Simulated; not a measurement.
**C2H5AlBrF: reading failed and doubtful runs**

3 inputs were typed for C2H5AlBrF. Each is run as it stands; the log then has to tell whether the result can be used.

Computed with an electronic-structure code, Gaussian basis. Level: the settings change from run to run.

## 1. The molecule

The geometry comes from an earlier relaxation with PBE0-D4 in a triple-zeta def2 set; it is a stationary point, not always the lowest conformer.

SMILES `C[CH2][Al]([F])[Br]`, 10 atoms, charge 0, spin multiplicity 1.

Atoms are counted from 1 here; the program's logs count them from 0.

Bond lengths: C1–C2 1.527 Å, C1–H6 1.093 Å, C1–H7 1.092 Å, C1–H8 1.092 Å, C2–Al3 1.939 Å, C2–H9 1.097 Å, C2–H10 1.097 Å, Al3–F4 1.646 Å, Al3–Br5 2.250 Å. Angles: C2–C1–H6 111.4°, C2–C1–H7 111.7°, C2–C1–H8 111.7°, H6–C1–H7 107.5°, H6–C1–H8 107.5°, H7–C1–H8 106.7°, C1–C2–Al3 116.0°, C1–C2–H9 110.8°, C1–C2–H10 110.8°, Al3–C2–H9 106.9°, Al3–C2–H10 107.0°, H9–C2–H10 104.7°, C2–Al3–F4 120.8°, C2–Al3–Br5 123.0°, F4–Al3–Br5 116.2°.

Geometry (Å):

```tsv
atom	x (Å)	y (Å)	z (Å)
C1	-0.3919	0.6697	1.0741
C2	0.6503	0.3057	0.0185
Al3	0.1003	-1.0050	-1.3007
F4	1.1309	-1.4884	-2.4898
Br5	-1.9422	-1.9476	-1.3114
H6	-0.0057	1.4123	1.7776
H7	-1.2964	1.0847	0.6234
H8	-0.7013	-0.2022	1.6550
H9	0.9747	1.1972	-0.5326
H10	1.5643	-0.0777	0.4888
```

## 2. Attempt 1

Input file in.yaml:

```yaml
crystal:
  periodic: [false, false, false]
  atoms:
    - {symbol: C, position_ang: [-0.391949, 0.669744, 1.074056]}
    - {symbol: C, position_ang: [0.650304, 0.305736, 0.018469]}
    - {symbol: Al, position_ang: [0.100344, -1.005041, -1.300674]}
    - {symbol: F, position_ang: [1.130855, -1.488372, -2.489779]}
    - {symbol: Br, position_ang: [-1.942201, -1.947604, -1.311446]}
    - {symbol: H, position_ang: [-0.005702, 1.412267, 1.777637]}
    - {symbol: H, position_ang: [-1.296433, 1.084721, 0.623437]}
    - {symbol: H, position_ang: [-0.701254, -0.202189, 1.654952]}
    - {symbol: H, position_ang: [0.974749, 1.197223, -0.532587]}
    - {symbol: H, position_ang: [1.564286, -0.077684, 0.488836]}
basis:
  gaussian: {orbitals: def2-TZVPP, fitting: {mean_field: def2-universal-jkfit}}
magnetization: {spin_polarized: true, initial_magnetization: 6}
hamiltonian: {xc: {name: PBEsol}}
output: {forces: true}
```

Run with:

```bash
$ dft run in.yaml --threads 4 --pin off --events-out ev --progress --plain --max-ram 10444MiB
```

What it wrote, shortened:

```text
Functional definition: PBEsol
  name "PBEsol"
  cite "Perdew et al., Phys. Rev. Lett. 100, 136406 (2008) doi:10.1103/PhysRevLett.100.136406"
  cite "Perdew, Burke & Ernzerhof, Phys. Rev. Lett. 77, 3865 (1996) doi:10.1103/PhysRevLett.77.3865"
  parent pbesol
[...]
711 factors; integrals over basis functions are off by at most 1.6e0 eV
[...]
mean field -81406.37982579 eV, -2991.6292793718 hartree, gradient 1.6e-6 eV, S^2 12.003626; 10 other end points of the search recorded, 0 dependent functions left out
[...]
reference -81406.37988122 eV, -2991.6292814088 hartree; 40, 34 occupied and 213, 219 virtual orbitals, 711 factors
Total energy: -81406.37988122 eV, -2991.6292814088 hartree
Atom 0 at    -0.391949     0.669744     1.074056 Å, force     1.677511    -1.207834    -2.470189 eV/Å
Atom 1 at     0.650304     0.305736     0.018469 Å, force    -0.486505     3.669690     4.856306 eV/Å
Atom 2 at     0.100344    -1.005041    -1.300674 Å, force     0.590287     0.597801     0.405840 eV/Å
Atom 3 at     1.130855    -1.488372    -2.489779 Å, force     2.229554    -1.002218    -2.517760 eV/Å
Atom 4 at    -1.942201    -1.947604    -1.311446 Å, force    -4.251752    -2.239909    -0.367287 eV/Å
Atom 5 at    -0.005702     1.412267     1.777637 Å, force     0.999782     1.176918     0.893060 eV/Å
Atom 6 at    -1.296433     1.084721     0.623437 Å, force    -0.948189     0.176130    -0.474322 eV/Å
Atom 7 at    -0.701254    -0.202189     1.654952 Å, force    -0.453047    -0.893715     0.384232 eV/Å
Atom 8 at     0.974749     1.197223    -0.532587 Å, force    -0.044954     0.650896    -0.988997 eV/Å
Atom 9 at     1.564286    -0.077684     0.488836 Å, force     0.687314    -0.927760     0.279116 eV/Å
Dipole moment:    -0.548372     0.063538     0.392601 e Å
```

It took 32 s on 4 threads of Arm Neoverse V2, shared host; peak memory 0.61 GiB.

**Diagnosis.** The run converged, but a converged run isn't a right one. The spin is set far too high for this molecule. It asks for 6 unpaired electrons; the ground state has 0. Its energy belongs to an excited spin state, not the ground state. To mend it, set initial_magnetization back to that of the ground state.

## 3. Attempt 2

Input file in.yaml:

```yaml
crystal:
  periodic: [true, true, true]
  atoms:
    - {symbol: C, position_ang: [-0.391949, 0.669744, 1.074056]}
    - {symbol: C, position_ang: [0.650304, 0.305736, 0.018469]}
    - {symbol: Al, position_ang: [0.100344, -1.005041, -1.300674]}
    - {symbol: F, position_ang: [1.130855, -1.488372, -2.489779]}
    - {symbol: Br, position_ang: [-1.942201, -1.947604, -1.311446]}
    - {symbol: H, position_ang: [-0.005702, 1.412267, 1.777637]}
    - {symbol: H, position_ang: [-1.296433, 1.084721, 0.623437]}
    - {symbol: H, position_ang: [-0.701254, -0.202189, 1.654952]}
    - {symbol: H, position_ang: [0.974749, 1.197223, -0.532587]}
    - {symbol: H, position_ang: [1.564286, -0.077684, 0.488836]}
basis:
  gaussian: {orbitals: pcseg-2, final_grid: {core_spheres: 8, valence_spheres: 7, degree: 23}}
total_charge: 1
magnetization: {spin_polarized: true, initial_magnetization: 1}
hamiltonian: {xc: {name: B2GP-PLYP}}
output: {forces: true}
```

Launched as before.

What it wrote:

```text
Error: YAML parse error: error: line 2 column 3: crystal: missing field `lattice` (a structure is typed as `lattice` and `atoms`, a molecule's as `atoms` in Å alone, or read from a run's directory, `checkpoint`)
 --> <input>:2:3
  |
1 | crystal:
2 |   periodic: [true, true, true]
  |   ^ crystal: missing field `lattice` (a structure is typed as `lattice` and `atoms`, a molecule's as `atoms` in Å alone, or read from a run's directory, `checkpoint`)
3 |   atoms:
4 |     - {symbol: C, position_ang: [-0.391949, 0.669744, 1.074056]}
  |
```

It took 0.05 s on 4 threads of Arm Neoverse V2, shared host.

Diagnosis: The program refused the input. The molecule is marked periodic without a cell. It also asks for charge 1 and multiplicity 2, another species or state than the molecule above. Fix: set periodic to false, or give a lattice, and set charge and spin to those of the species named.

## 4. Attempt 3

Input file in.yaml:

```yaml
crystal:
  periodic: [true, true, true]
  atoms:
    - {symbol: C, position_ang: [-0.391949, 0.669744, 1.074056]}
    - {symbol: C, position_ang: [0.650304, 0.305736, 0.018469]}
    - {symbol: Al, position_ang: [0.100344, -1.005041, -1.300674]}
    - {symbol: F, position_ang: [1.130855, -1.488372, -2.489779]}
    - {symbol: Br, position_ang: [-1.942201, -1.947604, -1.311446]}
    - {symbol: H, position_ang: [-0.005702, 1.412267, 1.777637]}
    - {symbol: H, position_ang: [-1.296433, 1.084721, 0.623437]}
    - {symbol: H, position_ang: [-0.701254, -0.202189, 1.654952]}
    - {symbol: H, position_ang: [0.974749, 1.197223, -0.532587]}
    - {symbol: H, position_ang: [1.564286, -0.077684, 0.488836]}
basis:
  gaussian: {orbitals: def2-mTZVPP}
hamiltonian: {xc: {name: PBE-QIDH}}
output: {forces: true}
```

Launched as before.

What it wrote:

```text
Error: YAML parse error: error: line 2 column 3: crystal: missing field `lattice` (a structure is typed as `lattice` and `atoms`, a molecule's as `atoms` in Å alone, or read from a run's directory, `checkpoint`)
 --> <input>:2:3
  |
1 | crystal:
2 |   periodic: [true, true, true]
  |   ^ crystal: missing field `lattice` (a structure is typed as `lattice` and `atoms`, a molecule's as `atoms` in Å alone, or read from a run's directory, `checkpoint`)
3 |   atoms:
4 |     - {symbol: C, position_ang: [-0.391949, 0.669744, 1.074056]}
  |
```

Wall time 0.05 s (4 threads of Arm Neoverse V2, shared host).

**Diagnosis.** The program refused the input. The molecule is marked periodic without a cell. Cure: set periodic to false, or give a lattice.

## 5. How the tries ended

```tsv
attempt	level	ended	cause	time
1	PBEsol/def2-TZVPP	converged	the spin is set far too high for this molecule	32 s
2	B2GP-PLYP/pcseg-2	refused	the molecule is marked periodic without a cell	0.05 s
3	PBE-QIDH/def2-mTZVPP	refused	the molecule is marked periodic without a cell	0.05 s
```

**Reading.** 1 converged, 2 refused. A refusal costs next to no computing time. The dangerous case is the input that converges on a wrong geometry, charge, spin, basis or grid: often only a look at the input shows it.
